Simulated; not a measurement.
# TiNH3+ (sextet): one geometry, many settings

What do other methods and options give for TiNH3+ (sextet) at this geometry, and how long do they take?

Computed with an electronic-structure code, Gaussian basis. Level: the settings change from run to run.

13 further runs of the same task are left out: 7 that didn't finish, 6 set aside as unsound or not needed. Runs told in other sessions of the task aren't counted.

### 1 The system

The geometry is a PBE0/def2-TZVP stationary point (not a proven minimum) of the parent state, kept for this charge and spin.

5 atoms, charge 1, spin multiplicity 6.

Atoms are counted from 1 here; the program's logs count them from 0.

Bond lengths: Ti1–N2 2.183 Å, N2–H3 1.020 Å, N2–H4 1.020 Å, N2–H5 1.020 Å. Angles: Ti1–N2–H3 112.8°, Ti1–N2–H4 112.8°, Ti1–N2–H5 112.8°, H3–N2–H4 106.0°, H3–N2–H5 106.0°, H4–N2–H5 106.0°.

As a file:

```csv
atom,x (Å),y (Å),z (Å)
Ti1,-0.59114,0.00419,0.00373
N2,1.59136,-0.01128,-0.01004
H3,1.97972,-0.95449,-0.00765
H4,1.99484,0.46031,0.79946
H5,1.98451,0.45193,-0.82939
```

### 2 MP2 on ROHF/def2-SVP

Contents of in.yaml:

```yaml
crystal:
  periodic: [false, false, false]
  atoms:
    - {symbol: Ti, position_ang: [-0.591140, 0.004192, 0.003728]}
    - {symbol: N, position_ang: [1.591360, -0.011285, -0.010035]}
    - {symbol: H, position_ang: [1.979722, -0.954494, -0.007646]}
    - {symbol: H, position_ang: [1.994844, 0.460308, 0.799455]}
    - {symbol: H, position_ang: [1.984513, 0.451928, -0.829388]}
basis:
  gaussian: {orbitals: def2-SVP, fitting: {mean_field: def2-universal-jkfit}}
total_charge: 1
magnetization: {spin_polarized: false, initial_magnetization: 5}
correlation: {method: mp2, electrons: outside_noble_gas}
output: {forces: true}
```

On the command line:

```console
> dft run in.yaml --threads 1 --pin off --events-out ev --progress --plain --max-ram 2393MiB
```

The program printed:

```text
Functional definition: HF
  name "HF"
  cite "Fock, Z. Phys. 61, 126 (1930) doi:10.1007/BF01340294"
  parent pbe
  exchange = exact_x
  correlation = 0
395 factors; integrals over basis functions are off by at most 2.1e-1 eV
mean field evaluation 1: about -24597.2244 eV, gradient 2.5e1 eV
mean field evaluation 2: about -24593.8975 eV, gradient 2.3e1 eV
mean field evaluation 4: about -24596.2326 eV, gradient 1.2e1 eV
mean field evaluation 8: about -24598.2097 eV, gradient 1.3e1 eV
mean field evaluation 16: about -24599.1890 eV, gradient 2.3e-7 eV
mean field evaluation 32: about -24596.5165 eV, gradient 5.6e0 eV
mean field evaluation 64: about -24597.8754 eV, gradient 9.3e0 eV
mean field evaluation 96: about -24598.6444 eV, gradient 8.3e0 eV
mean field evaluation 128: about -24599.1890 eV, gradient 2.2e-6 eV
mean field -24599.18900075 eV, -904.0035218484 hartree, gradient 2.1e-6 eV, S^2 8.750000; 11 other end points of the search recorded, 0 dependent functions left out
mean field evaluation 160: about -24599.3477 eV, gradient 6.6e-4 eV
10 core orbitals not correlated: weight in the atoms' cores, before any rotation towards them, 0.992 or more for the frozen orbitals, at most 0.006 for the correlated occupied ones
reference -24599.18900075 eV, -904.0035218484 hartree; 8, 3 occupied and 42, 47 virtual orbitals, 395 factors
second order -4.78254518 eV of doubles, -0.05622750 eV of singles
the calculation of the forces begins
Total energy: -24604.02777343 eV, -904.1813434646 hartree
Atom 0 at    -0.591140     0.004192     0.003728 Å, force    -2.796350     0.028301     0.017591 eV/Å
Atom 1 at     1.591360    -0.011285    -0.010035 Å, force     5.708778    -0.082986    -0.035782 eV/Å
Atom 2 at     1.979722    -0.954494    -0.007646 Å, force    -0.979650    -1.741076     0.015171 eV/Å
Atom 3 at     1.994844     0.460308     0.799455 Å, force    -0.956745     0.905702     1.521905 eV/Å
Atom 4 at     1.984513     0.451928    -0.829388 Å, force    -0.976032     0.890058    -1.518884 eV/Å
Dipole moment:     1.190482    -0.010883    -0.007495 e Å
```

Run time: 8 s. Hardware: 1 thread of Arm Neoverse V1, shared host.

### 3 CCSD(T) on UHF/def2-mTZVP

Edit in.yaml of step 2 so:

```diff
@@ -9,6 +9,6 @@
 basis:
-  gaussian: {orbitals: def2-SVP, fitting: {mean_field: def2-universal-jkfit}}
+  gaussian: {orbitals: def2-mTZVP, fitting: {mean_field: def2-universal-jkfit}}
 total_charge: 1
-magnetization: {spin_polarized: false, initial_magnetization: 5}
-correlation: {method: mp2, electrons: outside_noble_gas}
-output: {forces: true}
+magnetization: {spin_polarized: true, initial_magnetization: 5}
+correlation: {method: ccsd_t, electrons: outside_noble_gas}
+accuracy: high
```

The command is unchanged.

The program printed:

```text
Functional definition: HF
  name "HF"
  cite "Fock, Z. Phys. 61, 126 (1930) doi:10.1007/BF01340294"
  parent pbe
  exchange = exact_x
  correlation = 0
395 factors; integrals over basis functions are off by at most 4.0e-1 eV
mean field evaluation 1: about -24597.8485 eV, gradient 2.6e1 eV
mean field evaluation 2: about -24601.2098 eV, gradient 1.2e1 eV
mean field evaluation 4: about -24602.0205 eV, gradient 1.0e0 eV
mean field evaluation 8: about -24602.0863 eV, gradient 4.9e-1 eV
mean field evaluation 16: about -24603.9543 eV, gradient 6.7e-1 eV
mean field evaluation 32: about -24602.0863 eV, gradient 4.8e-1 eV
mean field evaluation 64: about -24601.9920 eV, gradient 1.8e-7 eV
mean field evaluation 96: about -24603.6185 eV, gradient 2.7e0 eV
mean field evaluation 128: about -24603.9648 eV, gradient 8.6e-9 eV
mean field evaluation 160: about -24603.6496 eV, gradient 2.9e0 eV
mean field evaluation 192: about -24603.9648 eV, gradient 1.4e-5 eV
mean field evaluation 224: about -24603.9646 eV, gradient 1.2e-1 eV
mean field evaluation 256: about -24602.2249 eV, gradient 8.7e-1 eV
mean field evaluation 288: about -24602.8049 eV, gradient 2.5e0 eV
mean field evaluation 320: about -24603.4079 eV, gradient 4.4e-1 eV
mean field evaluation 352: about -24602.2413 eV, gradient 2.4e-1 eV
mean field evaluation 384: about -24602.3240 eV, gradient 2.6e-1 eV
mean field evaluation 416: about -24602.2661 eV, gradient 8.5e-1 eV
mean field evaluation 448: about -24602.1678 eV, gradient 8.5e-1 eV
mean field evaluation 480: about -24602.2044 eV, gradient 5.6e-1 eV
mean field evaluation 512: about -24602.1700 eV, gradient 2.3e-2 eV
mean field evaluation 544: about -24602.7188 eV, gradient 2.8e0 eV
mean field evaluation 576: about -24600.8697 eV, gradient 9.9e0 eV
mean field evaluation 608: about -24601.6937 eV, gradient 8.7e-3 eV
mean field evaluation 640: about -24600.6270 eV, gradient 5.0e-1 eV
mean field evaluation 672: about -24603.4539 eV, gradient 1.0e1 eV
mean field evaluation 704: about -24603.0571 eV, gradient 9.4e-1 eV
mean field evaluation 736: about -24603.1614 eV, gradient 9.0e-1 eV
mean field evaluation 768: about -24603.4141 eV, gradient 3.7e-2 eV
mean field evaluation 800: about -24602.6192 eV, gradient 2.1e-4 eV
mean field evaluation 832: about -24602.2222 eV, gradient 4.3e-1 eV
mean field evaluation 864: about -24601.3442 eV, gradient 8.9e0 eV
mean field evaluation 896: about -24602.2739 eV, gradient 1.3e0 eV
mean field evaluation 928: about -24602.2162 eV, gradient 1.0e0 eV
mean field evaluation 960: about -24602.3081 eV, gradient 2.4e0 eV
mean field evaluation 992: about -24601.8611 eV, gradient 2.1e0 eV
mean field evaluation 1024: about -24601.6464 eV, gradient 7.0e-1 eV
mean field evaluation 1056: about -24601.6914 eV, gradient 1.6e-1 eV
mean field evaluation 1088: about -24603.9648 eV, gradient 4.6e-3 eV
mean field evaluation 1120: about -24602.6202 eV, gradient 1.6e-1 eV
mean field evaluation 1152: about -24602.4947 eV, gradient 1.4e0 eV
mean field evaluation 1184: about -24601.6943 eV, gradient 5.3e-1 eV
mean field evaluation 1216: about -24603.0647 eV, gradient 2.5e-1 eV
mean field evaluation 1248: about -24602.6880 eV, gradient 1.8e0 eV
mean field evaluation 1280: about -24601.6578 eV, gradient 3.2e0 eV
mean field evaluation 1312: about -24601.8538 eV, gradient 3.5e-2 eV
mean field evaluation 1344: about -24603.9648 eV, gradient 1.9e-2 eV
mean field -24603.96475810 eV, -904.1790276940 hartree, gradient 8.5e-11 eV, S^2 8.756341; 43 other end points of the search recorded, 0 dependent functions left out
determinant -24603.96475810 eV, -904.1790276940 hartree, with singles and doubles -24609.18560902 eV, -904.3708904264 hartree
determinant -24603.41679078 eV, -904.1588902663 hartree, with singles and doubles -24608.63591144 eV, -904.3506894127 hartree
determinant -24603.41190005 eV, -904.1587105354 hartree, with singles and doubles -24608.61883902 eV, -904.3500620129 hartree
determinant -24603.38918771 eV, -904.1578758722 hartree, with singles and doubles -24608.63113497 eV, -904.3505138809 hartree
determinant -24603.06869833 eV, -904.1460981046 hartree, with singles and doubles -24608.35619177 eV, -904.3404099047 hartree
determinant -24603.06588992 eV, -904.1459948974 hartree, with singles and doubles -24608.35040502 eV, -904.3401972453 hartree
determinant -24602.61917897 eV, -904.1295785728 hartree, with singles and doubles -24608.03680840 eV, -904.3286727821 hartree
determinant -24602.27367792 eV, -904.1168816434 hartree, with singles and doubles -24607.15004288 eV, -904.2960847504 hartree
determinant -24602.20704436 eV, -904.1144329055 hartree, with singles and doubles -24607.18287059 eV, -904.2972911464 hartree
determinant -24602.20681465 eV, -904.1144244636 hartree, with singles and doubles -24607.18436733 eV, -904.2973461509 hartree
determinant -24602.16977439 eV, -904.1130632594 hartree, with singles and doubles -24607.04463957 eV, -904.2922112503 hartree
determinant -24602.16939521 eV, -904.1130493245 hartree, with singles and doubles -24607.04423523 eV, -904.2921963910 hartree
determinant -24602.09238075 eV, -904.1102190953 hartree, with singles and doubles -24607.41658367 eV, -904.3058799438 hartree
determinant -24601.99200364 eV, -904.1065303047 hartree, with singles and doubles -24607.59900712 eV, -904.3125838821 hartree
determinant -24601.87876158 eV, -904.1023687356 hartree, with singles and doubles -24606.88406564 eV, -904.2863102672 hartree
determinant -24601.86274377 eV, -904.1017800920 hartree, with singles and doubles -24606.89293135 eV, -904.2866360760 hartree
determinant -24601.85358053 eV, -904.1014433491 hartree, with singles and doubles -24606.90483586 eV, -904.2870735587 hartree
determinant -24601.85340754 eV, -904.1014369919 hartree, with singles and doubles -24606.90248124 eV, -904.2869870282 hartree
determinant -24601.69387250 eV, -904.0955741875 hartree, with singles and doubles -24607.04524281 eV, -904.2922334189 hartree
determinant -24601.66381263 eV, -904.0944695073 hartree, with singles and doubles -24606.75293348 eV, -904.2814912494 hartree
determinant -24600.62724008 eV, -904.0563761691 hartree, with singles and doubles -24605.86206266 eV, -904.2487523504 hartree
determinant -24600.58186355 eV, -904.0547086122 hartree, with singles and doubles -24605.77938892 eV, -904.2457141465 hartree
determinant -24600.55039806 eV, -904.0535522768 hartree, with singles and doubles -24605.74352579 eV, -904.2443962007 hartree
determinant -24603.96475810 eV, -904.1790276940 hartree, with singles and doubles -24609.18671127 eV, -904.3709309333 hartree
determinant -24603.41679078 eV, -904.1588902663 hartree, with singles and doubles -24608.62993017 eV, -904.3504696054 hartree
10 core orbitals not correlated: weight in the atoms' cores, before any rotation towards them, 0.992 or more for the frozen orbitals, at most 0.006 for the correlated occupied ones
reference -24603.96475810 eV, -904.1790276940 hartree; 8, 3 occupied and 43, 48 virtual orbitals, 395 factors
second order -4.50823368 eV of doubles, -0.00000000 eV of singles
cycle   1  -5.22195259 eV  change    5.8e-7 eV  update   5.8e-6
cycle   2  -5.22195168 eV  change    9.1e-7 eV  update   5.2e-6
cycle   3  -5.22195207 eV  change   -3.8e-7 eV  update   4.2e-6
cycle   4  -5.22195307 eV  change   -1.0e-6 eV  update   3.4e-6
cycle   5  -5.22195151 eV  change    1.6e-6 eV  update   2.2e-6
cycle   6  -5.22195086 eV  change    6.4e-7 eV  update   1.5e-6
cycle   7  -5.22195153 eV  change   -6.7e-7 eV  update   1.1e-6
cycle   8  -5.22195195 eV  change   -4.2e-7 eV  update   5.8e-7
cycle   9  -5.22195227 eV  change   -3.2e-7 eV  update   4.2e-7
cycle  10  -5.22195216 eV  change    1.1e-7 eV  update   3.1e-7
cycle  11  -5.22195197 eV  change    1.9e-7 eV  update   2.3e-7
cycle  12  -5.22195181 eV  change    1.6e-7 eV  update   1.5e-7
cycle  13  -5.22195189 eV  change   -7.9e-8 eV  update   9.7e-8
cycle  14  -5.22195193 eV  change   -4.2e-8 eV  update   7.4e-8
cycle  15  -5.22195196 eV  change   -3.2e-8 eV  update   6.2e-8
cycle  16  -5.22195198 eV  change   -1.7e-8 eV  update   5.4e-8
cycle  17  -5.22195198 eV  change    1.2e-9 eV  update   4.9e-8
cycle  18  -5.22195195 eV  change    2.4e-8 eV  update   6.9e-8
cycle  19  -5.22195197 eV  change   -1.9e-8 eV  update   4.7e-8
cycle  20  -5.22195198 eV  change   -7.9e-9 eV  update   3.7e-8
cycle  21  -5.22195198 eV  change  -6.1e-10 eV  update   2.8e-8
cycle  22  -5.22195197 eV  change    9.8e-9 eV  update   1.7e-8
cycle  23  -5.22195197 eV  change    2.3e-9 eV  update   1.1e-8
cycle  24  -5.22195197 eV  change   -1.6e-9 eV  update   7.5e-9
cycle  25  -5.22195197 eV  change   -1.0e-9 eV  update   5.6e-9
cycle  26  -5.22195197 eV  change   3.1e-10 eV  update   4.6e-9
cycle  27  -5.22195197 eV  change   6.9e-10 eV  update   3.9e-9
cycle  28  -5.22195197 eV  change   2.6e-10 eV  update   3.1e-9
cycle  29  -5.22195197 eV  change  -7.2e-10 eV  update   2.0e-9
cycle  30  -5.22195197 eV  change  -5.2e-10 eV  update   1.3e-9
perturbative correction -0.11071395 eV, -0.0040686625 hartree
Total energy: -24609.29742402 eV, -904.3749995520 hartree
```

Wall time 89 s (1 thread of Arm Neoverse V1, shared host).

From the report: ⟨S²⟩ of the determinant 8.756 (pure sextet: 8.75); correlation -5.3327 eV; T1 0.025; largest double amplitude 0.03.

(Continued in part 2 of 2.)
